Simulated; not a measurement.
# FePt3 (Pm-3m): equation of state, part 4 of 4

Energies and pressures are computed at volumes on both sides of the relaxed cell and fitted.

DFT LDA, scalar-relativistic, plane waves, PAW. Earlier steps stand in the parts before.

### 5 At 1.040 of the relaxed volume

input.yaml

```yaml
crystal:
  lattice:
    - [0.0, 3.8769372872, 3.8769372872]
    - [0.0, -3.8769372872, 3.8769372872]
    - [3.8630574031, 0.0, 0.0]
  atoms:
    - { symbol: Fe, position: [0.0, 0.0, 0.0], spin: 3.45 }
    - { symbol: Pt, position: [0.5, 0.0, 0.0] }
    - { symbol: Pt, position: [0.2500000665, 0.2500000665, 0.5] }
    - { symbol: Pt, position: [0.2500000665, -0.2500000665, 0.5] }
    - { symbol: Fe, position: [0.5, 0.5, 0.0], spin: -3.45 }
    - { symbol: Pt, position: [1.0, 0.5, 0.0] }
    - { symbol: Pt, position: [0.7499999335, 0.7499999335, 0.5] }
    - { symbol: Pt, position: [0.7499999335, 0.2500000665, 0.5] }
basis:
  ecutwfc: 420
  ecutrho_ratio: 4
kpoints:
  mp_grid: { grid: [8, 8, 10] }
hamiltonian:
  xc: lda
scf:
  occupations: { method: gaussian, width: 0.05 }
output:
  forces: true
  stress: true
  eigenvalues: true
  populations: true
magnetization:
  spin_polarized: true
relax:
  f_tol: 0.01
  max_steps: 40
  cell: { stress_tol: 0.1, fix: [volume] }
```

Launch:

```sh
$ dft run input.yaml --threads 4 --pin off --max-ram 10240MiB --backend cpu --events-out ev --progress --plain --runs-dir out
```

Log:

```text
Warning: RAYON_NUM_THREADS=4 ignored (pool sized by the plan → 4); use --threads N
Engine: dft, x86_64-unknown-linux-gnu
Pseudopotentials: kind: paw
Pseudopotential: Fe, paw, valence charge 16, recommended cutoff 420 eV (normal), Fe.paw
Pseudopotential: Pt, paw, valence charge 18, recommended cutoff 420 eV (normal), Pt.paw
Functional definition: SPW92
  exchange = slater_x
  correlation = pw_c
Crystal: 8 atoms, lattice volume = 116.128 Å³
Basis set: ecut = 420 eV, 2273 PW (Γ)
Bands: 89, of which v1, the nominal top of the filled ones, is band 70 counted from 1 (69 counted from 0)
Symmetry: 16 space group operations
Space group: P4/mmm (ITA 123), of the structure as read, at distance tolerance 4.9e-5 Å
Magnetic group: BNS 123.349 (UNI 1009), of the structure as read, at distance tolerance 4.9e-5 Å
k-points: 90 of 640
Non-local potential: Fe, projectors of the file, l = 0: 3, l = 1: 2, l = 2: 3, l = 3: 1
Non-local potential: Pt, projectors of the file, l = 0: 3, l = 1: 2, l = 2: 2, l = 3: 1
PAW form: soft (Blöchl's): semilocal exchange-correlation on the pseudo side does not see the compensation charge
PAW frozen core: Fe, regenerated for the run's functional, and the local potential with it (the file was generated under x = pbe(κ = 0.804, μ = 0.2195149727645171), c = pbe(β = 0.06672455060314922))
PAW frozen core: Pt, regenerated for the run's functional, and the local potential with it (the file was generated under x = pbe(κ = 0.804, μ = 0.2195149727645171), c = pbe(β = 0.06672455060314922))
PAW one-centre angular grid: Fe, 590 points (default); XC on 64 Gauss nodes
PAW one-centre angular grid: Pt, 590 points (default); XC on 64 Gauss nodes
Initial density: superposition of atomic densities (chi_scale 0.1, normalization cell)
Starting moments: Σ|m| = 6.9 μB on 2 of 8 sites
Starting magnetic order: antiferromagnet; a translation exchanges its spin sublattices: spin-degenerate at every k-point
Initial wavefunctions: pseudopotential atomic-orbital guess
Functional: x = slater, c = lda
WARN: the translation (0.5, 0.5, 0) carries every atom to within crystal.symmetry.tolerance of an atom of its element with the starting moment reversed, but both spin channels are solved: site 2 translated lies 1.88e-7 (fractional; 1.03e-6 Å) from site 6 (counted from 0 in this solve's list of atoms, which can differ from the deck's where the deck declares a space group, asks for a supercell or sets defects), and one channel is solved only where every such distance is under 5.68e-14 (fractional). A two-channel solve makes about twice the Hamiltonian applications of a one-channel solve. Where the deck types every atom, coordinates typed digit for digit as the partner's plus the translation, between 0 and 1 (0.2553 and 0.7553), lie under that distance; relaxed ones, or ones converted from Cartesian, may not. crystal.symmetry.spin_inversion_symmetry: false solves both channels without this notice (see the input reference for what else it changes)
SCF iter   1: F=—  HF=-82313.700955 eV  |F-HF|=—  |Δ(HF+E_count)|=         —  Δρ=5.44e-2 (↑5.44e-2 ↓5.44e-2)  dr2=1.53e1  dr2_m=8.60e-2  M=0.000 μB ∫|m|=6.736 μB  β_m=0.30  ethr=3.10e-3  ⟨swp⟩=5.4  Hψ=51266  notcnv=0  defer=301
Mixer restart at iter 1: flushing history
preconditioner: auto → Kerker (q_TF=auto, 2.815 Å⁻¹)  [metal: Δε(μ)=0.003 eV  Ē_g=8.813 eV  σ=0.050 eV  W_gap=0.03  n_scr=46 (ndim 8)  ℏωp=30.0 eV  f_vac=0.000  D(μ)=6.05/eV (n_scr^D=62)]
spin=Collinear: Kerker preconditioning applied to the charge; magnetization (m = ρ↑ − ρ↓) channel mixes plain (no charge-response kernel on spin).
SCF iter   2: F=—  HF=-82312.017854 eV  |F-HF|=—  |Δ(HF+E_count)|=    1.68e0  Δρ=3.44e-2 (↑3.44e-2 ↓3.44e-2)  dr2=6.06e0  dr2_m=4.27e-2  M=0.000 μB ∫|m|=6.756 μB  β_m=0.53  ethr=3.10e-3  ⟨swp⟩=2.4  Hψ=23470  notcnv=0  defer=2048
SCF iter   3: F=—  HF=-82311.023760 eV  |F-HF|=—  |Δ(HF+E_count)|=   9.94e-1  Δρ=6.21e-3 (↑6.21e-3 ↓6.21e-3)  dr2=1.48e-1  dr2_m=1.97e-3  M=-0.000 μB ∫|m|=6.765 μB  β_m=0.70  ethr=3.10e-3  ⟨swp⟩=2.0  Hψ=24089  notcnv=0  defer=2048
SCF iter   4: F=—  HF=-82311.039025 eV  |F-HF|=—  |Δ(HF+E_count)|=         —  Δρ=4.12e-3 (↑4.12e-3 ↓4.12e-3)  dr2=3.94e-2  dr2_m=1.39e-4  M=-0.000 μB ∫|m|=6.802 μB  β_m=0.70  ethr=1.06e-4  ⟨swp⟩=2.2  Hψ=27408  notcnv=0  defer=2018
Mixer restart at iter 4: flushing history
SCF iter   5: F=—  HF=-82311.037746 eV  |F-HF|=—  |Δ(HF+E_count)|=   1.28e-3  Δρ=2.74e-3 (↑2.74e-3 ↓2.74e-3)  dr2=3.84e-2  dr2_m=1.79e-4  M=0.000 μB ∫|m|=6.774 μB  β_m=0.58  ethr=2.82e-5  ⟨swp⟩=2.2  Hψ=28966  notcnv=0  defer=2014
SCF iter   6: F=—  HF=-82311.030044 eV  |F-HF|=—  |Δ(HF+E_count)|=   7.70e-3  Δρ=1.18e-3 (↑1.18e-3 ↓1.18e-3)  dr2=3.67e-3  dr2_m=3.09e-4  M=0.000 μB ∫|m|=6.808 μB  β_m=0.79  ethr=2.74e-5  ⟨swp⟩=2.0  Hψ=28688  notcnv=0  defer=2018
SCF iter   7: F=—  HF=-82311.030143 eV  |F-HF|=—  |Δ(HF+E_count)|=   9.82e-5  Δρ=8.34e-4 (↑8.34e-4 ↓8.34e-4)  dr2=1.55e-3  dr2_m=3.68e-4  M=0.000 μB ∫|m|=6.836 μB  β_m=0.89  ethr=2.62e-6  ⟨swp⟩=2.0  Hψ=27084  notcnv=0  defer=2006
SCF iter   8: F=—  HF=-82311.030252 eV  |F-HF|=—  |Δ(HF+E_count)|=   1.09e-4  Δρ=3.30e-4 (↑3.30e-4 ↓3.30e-4)  dr2=4.26e-4  dr2_m=4.36e-5  M=0.000 μB ∫|m|=6.835 μB  β_m=0.73  ethr=1.11e-6  ⟨swp⟩=2.0  Hψ=27112  notcnv=0  defer=2012
[... 1 line left out ...]
SCF iter  10: F=—  HF=-82311.030254 eV  |F-HF|=—  |Δ(HF+E_count)|=   1.82e-5  Δρ=2.90e-5 (↑2.90e-5 ↓2.90e-5)  dr2=3.06e-6  dr2_m=1.09e-7  M=0.000 μB ∫|m|=6.834 μB  β_m=0.93  ethr=5.16e-8  ⟨swp⟩=2.0  Hψ=19873  notcnv=0  defer=2010
SCF iter  11: F=—  HF=-82311.030254 eV  |F-HF|=—  |Δ(HF+E_count)|=   6.62e-7  Δρ=5.46e-6 (↑5.46e-6 ↓5.44e-6)  dr2=1.23e-7  dr2_m=5.67e-10  M=-0.000 μB ∫|m|=6.834 μB  β_m=0.97  ethr=2.19e-9  ⟨swp⟩=2.2  Hψ=26483  notcnv=0  defer=2010
SCF iter  12: F=—  HF=-82311.030254 eV  |F-HF|=—  |Δ(HF+E_count)|=   6.88e-9  Δρ=1.93e-6 (↑1.93e-6 ↓1.87e-6)  dr2=1.37e-8  dr2_m=5.22e-10  M=-0.000 μB ∫|m|=6.834 μB  β_m=0.98  ethr=8.79e-11  ⟨swp⟩=1.2  Hψ=16126  notcnv=0  defer=2010
SCF iter  13: F=-82311.030254 eV  HF=-82311.030254 eV  |F-HF|=1.13e-8  |Δ(HF+E_count)|=   2.65e-9  Δρ=1.80e-6 (↑1.80e-6 ↓1.75e-6)  dr2=1.26e-8  dr2_m=1.15e-9  M=0.000 μB ∫|m|=6.834 μB  ethr=9.77e-12  ⟨swp⟩=7.7  Hψ=63110  notcnv=0
SCF 1 converged in 13 iterations: F = -82311.030254 eV  dr2 = 1.26e-8
relax step   1: F+E_penalty+E_count = -82311.03025362 eV  Δ(F+E_penalty+E_count) = +0.000e0 eV  max|allowed force component| = 9.543e-6 eV/Å  Δτ_max = 0.0000 Å  P = -9.922 GPa  Ω = 116.128 Å³  fix = [volume]  reactions: volume -9.922 GPa  (13 SCF iters, dr2 threshold 1.00e-7 eV, accepted)
Initial density: handed on by an earlier stage of this run
Starting moments: Σ|m| = 6.9 μB on 2 of 8 sites; this step starts from the density that it was given
Initial wavefunctions: pseudopotential atomic-orbital guess (no wavefunctions were taken with the density)
the translation (0.5, 0.5, 0) carries every atom to within crystal.symmetry.tolerance of an atom of its element with the starting moment reversed, but both spin channels are solved: site 2 translated lies 1.88e-7 (fractional; 1.03e-6 Å) from site 6 (counted from 0 in this solve's list of atoms, which can differ from the deck's where the deck declares a space group, asks for a supercell or sets defects), and one channel is solved only where every such distance is under 5.68e-14 (fractional). A two-channel solve makes about twice the Hamiltonian applications of a one-channel solve. Where the deck types every atom, coordinates typed digit for digit as the partner's plus the translation, between 0 and 1 (0.2553 and 0.7553), lie under that distance; relaxed ones, or ones converted from Cartesian, may not. crystal.symmetry.spin_inversion_symmetry: false solves both channels without this notice (see the input reference for what else it changes)
iter 1 solved again at ethr=2.06e-8 eV; its pass at ethr=3.10e-3 eV (dr2=2.89e-5 eV) is discarded
SCF iter   1: F=—  HF=-82311.030254 eV  |F-HF|=—  |Δ(HF+E_count)|=         —  Δρ=6.17e-7 (↑6.17e-7 ↓5.59e-7)  dr2=1.25e-9  dr2_m=7.77e-12  M=-0.000 μB ∫|m|=6.834 μB  β_m=0.65  ethr=2.06e-8  ⟨swp⟩=3.3  Hψ=99141  notcnv=0
eigensolver tolerance schedule: the retry pair's looser diagonalisation over-reported the residual by 23113.17 of it (diagonalisation noise at 0.18 of the residual, at the tolerance the schedule requests for it); recorded, not acted on — ethr = c·dr2/N_el stays at c = 1.0e-1
preconditioner: auto → Kerker (q_TF=auto, 2.467 Å⁻¹)  [metal: Δε(μ)=0.006 eV  Ē_g=8.983 eV  σ=0.050 eV  W_gap=0.06  n_scr=30 (ndim 8)  ℏωp=30.0 eV  f_vac=0.000  D(μ)=6.21/eV (n_scr^D=62)]
spin=Collinear: Kerker preconditioning applied to the charge; magnetization (m = ρ↑ − ρ↓) channel mixes plain (no charge-response kernel on spin).
SCF iter   2: F=—  HF=-82311.030254 eV  |F-HF|=—  |Δ(HF+E_count)|=   3.29e-7  Δρ=5.49e-7 (↑5.49e-7 ↓4.87e-7)  dr2=4.31e-10  dr2_m=1.11e-10  M=-0.000 μB ∫|m|=6.834 μB  β_m=0.38  ethr=1.00e-12  ⟨swp⟩=3.0  Hψ=37451  notcnv=0
SCF iter   3: F=—  HF=-82311.030254 eV  |F-HF|=—  |Δ(HF+E_count)|=  2.47e-10  Δρ=2.21e-7 (↑2.21e-7 ↓2.09e-7)  dr2=1.29e-10  dr2_m=2.54e-11  M=-0.000 μB ∫|m|=6.834 μB  β_m=0.69  ethr=1.00e-12  ⟨swp⟩=2.0  Hψ=18906  notcnv=0
SCF iter   4: F=—  HF=-82311.030254 eV  |F-HF|=—  |Δ(HF+E_count)|=  2.91e-11  Δρ=4.41e-7 (↑4.41e-7 ↓1.92e-7)  dr2=4.95e-10  dr2_m=2.95e-11  M=0.000 μB ∫|m|=6.834 μB  β_m=0.66  ethr=1.00e-12  ⟨swp⟩=1.0  Hψ=16020  notcnv=0
SCF iter   5: F=-82311.030254 eV  HF=-82311.030254 eV  |F-HF|=1.46e-11  |Δ(HF+E_count)|=  1.46e-11  Δρ=7.71e-8 (↑7.47e-8 ↓7.71e-8)  dr2=1.68e-11  dr2_m=2.46e-12  M=0.000 μB ∫|m|=6.834 μB  ethr=1.00e-12  ⟨swp⟩=2.1  Hψ=39017  notcnv=0
SCF 2 converged in 5 iterations: F = -82311.030254 eV  dr2 = 1.68e-11
relax step   2: F+E_penalty+E_count = -82311.03025363 eV  Δ(F+E_penalty+E_count) = -1.062e-8 eV  max|allowed force component| = 9.341e-6 eV/Å  Δτ_max = 0.0000 Å  P = -9.922 GPa  Ω = 116.128 Å³  fix = [volume]  reactions: volume -9.922 GPa  stress off target by 2.95e-2 GPa on what of the cell is left free  SCF on the basis re-selected at this cell (its energy is not comparable with the rows above)  (5 SCF iters)
basis re-selected at this cell: Δ(F+E_penalty+E_count) = -1.062e-8 eV, ΔP = +0.000 GPa vs the last step (what re-selecting the basis moved, of the pressure what is left beyond the Pulay correction that the steps carried, after the strain that the cell walked since its last selection, with what the two solves' SCF thresholds leave and, on support functions, any second-order correction that the steps lacked; it is no measure of the basis error at this ecutwfc). This SCF's stress stands 2.95e-2 GPa from its target on what of the cell is left free (relax.cell.stress_tol is 1.00e-1 GPa) and its largest allowed force component is 9.34e-6 eV/Å (relax.f_tol is 1.00e-2 eV/Å): within both
SCF converged after 5 iterations
Magnetization: 0.0000 μB (70.0000 up, 70.0000 down)
Absolute magnetization: 6.8423 μB (∫|ρ↑−ρ↓|, with the PAW one-centre terms)
Spin contamination: 3.9650 ħ² per cell (⟨S²⟩ above its minimum at these occupations)
Per-site moments (μB) at R_I (Å): [(3.1727949700761884, 1.128808779128472), (-1.1507443531617906e-7, 1.1288086284584842), (-1.4956633096294492e-7, 1.1288084777884764), (-1.4956633105378483e-7, 1.1288084777884764), (-3.1727937533176163, 1.1288084777884764), (-1.1507443476291472e-7, 1.1288086284584842), (-1.4956633117759625e-7, 1.1288084777884764), (-1.4956633102697349e-7, 1.1288084777884764)]
Free energy (F): -82311.030254 eV
Harris-Foulkes:  -82311.030254 eV  (|F-HF|=1.46e-11)
Internal energy: -82311.022492 eV  (E = F + TS)
E sigma→0 (E₀):  -82311.026373 eV
Entropy (-TS):   -0.007762 eV (-0.970 meV/atom)
Fermi energy:    21.663765 eV
--- Per-component energies (eV) ---
  E_band       = -1317.153285
  E_kinetic    = 4519.386685
  E_local      = -13241.506922  (includes V_loc(G=0)·N_el)
  E_nonlocal   = 1692.893782
  E_hartree    = 5100.069169
  E_xc         = -1795.083530
  E_vxc        = -2117.608605  (∫ρ·V_xc dr)
  E_paw        = -57679.734659  (= ΣΔE_a)
  E_vpaw       = -2370.458907  (= ΣTr[D̂ρ^β])
  E_aug_tail   = 0.002803  (compensation charges beyond the density's cutoff)
  E_ewald      = -20910.636106
  E_core_change = 3.586288  (= ΣΔE_core)
  E_smearing   = -0.007762  (= −TS)
  E_closure    = -0.000000  (closes the sum)
  Σ components = -82311.030254   (vs F -82311.030254, Δ=0.00e0)
--- Forces (eV/Å), atoms counted from 1 ---
  atom   1  Fe     0.00000000     0.00000000     0.00000000
  atom   2  Pt     0.00000000    -0.00000000     0.00000000
  atom   3  Pt     0.00000000     0.00000000    -0.00000934
  atom   4  Pt    -0.00000000    -0.00000934     0.00000000
  atom   5  Fe    -0.00000000     0.00000000    -0.00000000
  atom   6  Pt     0.00000000     0.00000000    -0.00000000
  atom   7  Pt    -0.00000000     0.00000000     0.00000934
  atom   8  Pt     0.00000000     0.00000934    -0.00000000
  max |Σ_I F_I| component: 1.69e-21 eV/Å
--- Stress (GPa, compression-positive) ---
       -9.951517      -0.000000       0.000000
       -0.000000      -9.907226       0.000000
        0.000000       0.000000      -9.907226
  P = ⅓ Tr σ = -9.9220 GPa (-99.220 kbar)
--- Band table (eV; the first three rows and the last of 180) ---
  k-point 0 ↑: bands = ["-77.0941", "-77.0769", "-77.0769", "-77.0639", "-77.0067", "-77.0026", "-66.9021", "-63.4111", "-33.3433", "-33.3433", "-33.2659", "-31.3762", "-31.3762", "-31.3715", "-31.3679", "-31.3305", "-31.1834", "-31.1834", "-31.1582", "-31.1562", "-31.1298", "-31.1298", "-31.1028", "-31.1028", "-31.0632", "-31.0234", "-31.0010", "-31.0010", "-30.9991", "-29.9259", "-29.9259", "-29.9093", "11.5899", "14.4178", "15.1907", "15.1910", "15.3205", "15.3277", "15.3277", "15.5768", "15.5768", "16.3848", "16.5256", "16.8212", "16.8453", "17.2401", "17.2401", "17.5489", "17.5489", "17.6291", "18.3073", "18.3073", "18.5099", "18.5929", "19.0152", "19.0152", "19.0706", "19.0919", "19.8382", "20.0023", "20.0023", "20.0245", "20.4509", "20.6068", "21.2113", "21.5626", "21.7778", "22.2229", "22.2291", "22.2726", "22.2726", "22.4364", "22.4364", "23.2885", "23.2885", "23.3378", "23.3617", "23.6177", "23.6208", "23.6208", "30.1333", "30.2124", "31.5544", "32.2736", "32.5149", "32.5356", "32.5356", "32.6213", "32.8457"]
  k-point 1 ↑: bands = ["-77.0937", "-77.0769", "-77.0769", "-77.0639", "-77.0067", "-77.0030", "-66.9021", "-63.4111", "-33.3433", "-33.3433", "-33.2661", "-31.3912", "-31.3718", "-31.3718", "-31.3597", "-31.3304", "-31.2092", "-31.2092", "-31.1565", "-31.1383", "-31.1217", "-31.1217", "-31.0852", "-31.0852", "-31.0632", "-31.0233", "-31.0084", "-31.0057", "-31.0057", "-29.9258", "-29.9258", "-29.9093", "11.7229", "14.5048", "15.2256", "15.2980", "15.3632", "15.3783", "15.3783", "15.4658", "15.4658", "15.9123", "15.9793", "17.2835", "17.2835", "17.3697", "17.4565", "17.6687", "17.7628", "17.7628", "18.3051", "18.3051", "18.5411", "18.5742", "18.7543", "18.9755", "18.9755", "19.0159", "20.0534", "20.0586", "20.0586", "20.2032", "20.3591", "20.6517", "21.2189", "21.4754", "21.5671", "21.5671", "21.6530", "22.2233", "22.2311", "22.3036", "22.3036", "22.7375", "23.3231", "23.5548", "23.5658", "23.5658", "24.1699", "24.1699", "30.0486", "30.3289", "31.0863", "31.0863", "31.3116", "31.5040", "32.0680", "32.6877", "32.6877"]
  k-point 2 ↑: bands = ["-77.0927", "-77.0769", "-77.0769", "-77.0639", "-77.0067", "-77.0040", "-66.9021", "-63.4111", "-33.3435", "-33.3435", "-33.2667", "-31.4321", "-31.3597", "-31.3597", "-31.3373", "-31.3289", "-31.2486", "-31.2486", "-31.1575", "-31.1181", "-31.1181", "-31.0970", "-31.0631", "-31.0502", "-31.0502", "-31.0352", "-31.0233", "-31.0175", "-31.0175", "-29.9257", "-29.9257", "-29.9092", "12.1120", "14.7461", "15.1432", "15.1432", "15.3085", "15.3583", "15.3923", "15.5542", "15.6044", "15.6455", "15.6455", "17.4079", "17.4079", "17.6590", "18.0396", "18.1187", "18.2367", "18.2367", "18.2611", "18.2611", "18.3058", "18.6940", "18.7233", "18.8482", "18.9801", "18.9801", "19.9691", "19.9691", "20.0802", "20.1299", "20.7108", "20.7820", "20.8106", "20.8106", "21.2398", "21.2539", "21.2994", "21.4200", "22.1140", "22.1140", "22.2242", "22.2552", "23.2657", "23.3479", "23.3897", "23.3897", "25.4622", "25.4622", "29.3995", "29.3995", "29.8245", "29.8786", "29.8811", "30.3959", "32.5169", "32.5169", "33.0252"]
  k-point 89 ↓: bands = ["-77.0769", "-77.0769", "-77.0769", "-77.0769", "-77.0067", "-77.0067", "-66.9021", "-63.4111", "-33.3411", "-33.3411", "-33.2679", "-31.3488", "-31.3488", "-31.3179", "-31.3017", "-31.2150", "-31.2149", "-31.1887", "-31.1887", "-31.1850", "-31.1744", "-31.1744", "-31.1739", "-31.1296", "-31.0869", "-31.0292", "-31.0292", "-31.0001", "-30.9737", "-29.9313", "-29.9313", "-29.9082", "15.5730", "15.5839", "15.5839", "15.6105", "16.2620", "16.4442", "16.5016", "16.5016", "16.8246", "16.8246", "16.8451", "16.8464", "17.2329", "17.2559", "17.2787", "17.2787", "17.3482", "17.3993", "17.3993", "17.7956", "17.9600", "17.9600", "18.0268", "18.4688", "19.0216", "19.0260", "19.0280", "19.0280", "19.0740", "19.0740", "19.3697", "19.8792", "19.8849", "20.0713", "20.0713", "20.2013", "20.2013", "20.2567", "21.1305", "21.6114", "23.0720", "23.0720", "23.3291", "23.6523", "23.6680", "23.6680", "23.6923", "23.7048", "31.9629", "32.2476", "32.4082", "32.4082", "32.6143", "32.6961", "32.6961", "32.8024", "33.0098"]
--- Relaxed structure (1 steps of the walk, 1 accepted, 1 SCFs on fresh bases) ---
  F+E_penalty+E_count = -82311.03025363 eV   max|allowed force component| = 9.341e-6 eV/Å   (the final SCF, on the basis selected at the relaxed cell)
  cell:  # Å, volume = 116.1285 Å³
    - [0.0, 3.8769372872, 3.8769372872]
    - [0.0, -3.8769372872, 3.8769372872]
    - [3.8630574031, 0.0, 0.0]
  atoms:
    - { symbol: Fe, position: [0.0, 0.0, 0.0] }
    - { symbol: Pt, position: [0.5, 0.0, 0.0] }
    - { symbol: Pt, position: [0.2500000665, 0.2500000665, 0.49999999999999994] }
    - { symbol: Pt, position: [0.2500000665, -0.2500000665, 0.49999999999999994] }
    - { symbol: Fe, position: [0.5, 0.5, 0.0] }
    - { symbol: Pt, position: [1.0, 0.5, 0.0] }
    - { symbol: Pt, position: [0.7499999335, 0.7499999335, 0.49999999999999994] }
    - { symbol: Pt, position: [0.7499999335, 0.25000006649999995, 0.49999999999999994] }
--- Löwdin populations: 8 sites ---
  site symbol       q [e]    m [muB]
     0     Fe     15.4891     3.1694
     1     Pt     17.9459    -0.0000
     2     Pt     17.9365    -0.0000
     3     Pt     17.9365    -0.0000
     4     Fe     15.4892    -3.1694
     5     Pt     17.9459    -0.0000
     6     Pt     17.9365    -0.0000
     7     Pt     17.9365    -0.0000
  spilling = 0.009887 (of n_electrons = 140.000000)
```

Run time: 86 s. Hardware: 4 threads of Intel Xeon at 2.70GHz, shared host; peak memory 1.5 GiB.

Relaxation path:

| step | energy from step 1 (meV/atom) | largest force component (eV/Å) | pressure (GPa) | volume (Å³/atom) |
| --- | --- | --- | --- | --- |
| 1 | 0.0 | 0.000 | -9.92 | 14.516 |
| 2 | 0.0 | 0.000 | -9.92 | 14.516 |

Step 1 is the start. Step 2 repeats the geometry before it on a plane-wave basis chosen anew for the final cell, which leaves the energy as it was. The run keeps the 16 symmetry operations that it found, so it can't reach a distortion that breaks them.

Result: volume 14.516 Å³/atom, pressure -9.92 GPa, a metal on this mesh, moments in the atoms' spheres Fe 3.17, -3.17 μB.

### 6 The fit

Energies have the smearing extrapolated to zero and count from the lowest point.

| volume (Å³/atom) | energy (meV/atom) | pressure (GPa) | gap (eV) | moment of atom 1 (μB) |
| --- | --- | --- | --- | --- |
| 13.399 | 21.15 | 12.65 | metal | 3.00 |
| 13.679 | 5.08 | 5.95 | metal | 3.05 |
| 13.958 | 0.00 | 0.01 | metal | 3.09 |
| 14.237 | 4.67 | -5.26 | metal | 3.13 |
| 14.516 | 17.99 | -9.92 | metal | 3.17 |

volume (Å³/atom), energy (meV/atom) and a bar:
```
    13.40       21.2 ##############################
    13.68        5.1 #######
    13.96        0.0 
    14.24        4.7 #######
    14.52       18.0 ##########################
```

### 7 Outcome

What follows sums up all 4 parts.

| quantity | value |
| --- | --- |
| V0 | 13.958 Å³/atom |
| B0 | 279 GPa |
| B0′ | 5.0 |
| scatter of the fit | 0.001 meV/atom |

**Reading.** A third-order Birch–Murnaghan fit puts the minimum at 13.96 Å³/atom with a bulk modulus of 279 GPa, a stiff solid. One per cent of compression takes about 2.8 GPa. The moment on atom 1 grows from 3.00 to 3.17 μB on expansion. These are values at 0 K without zero-point motion. Spin–orbit coupling is left out, though the cell holds Pt; in elements this heavy it can shift levels and gaps by tenths of an eV.
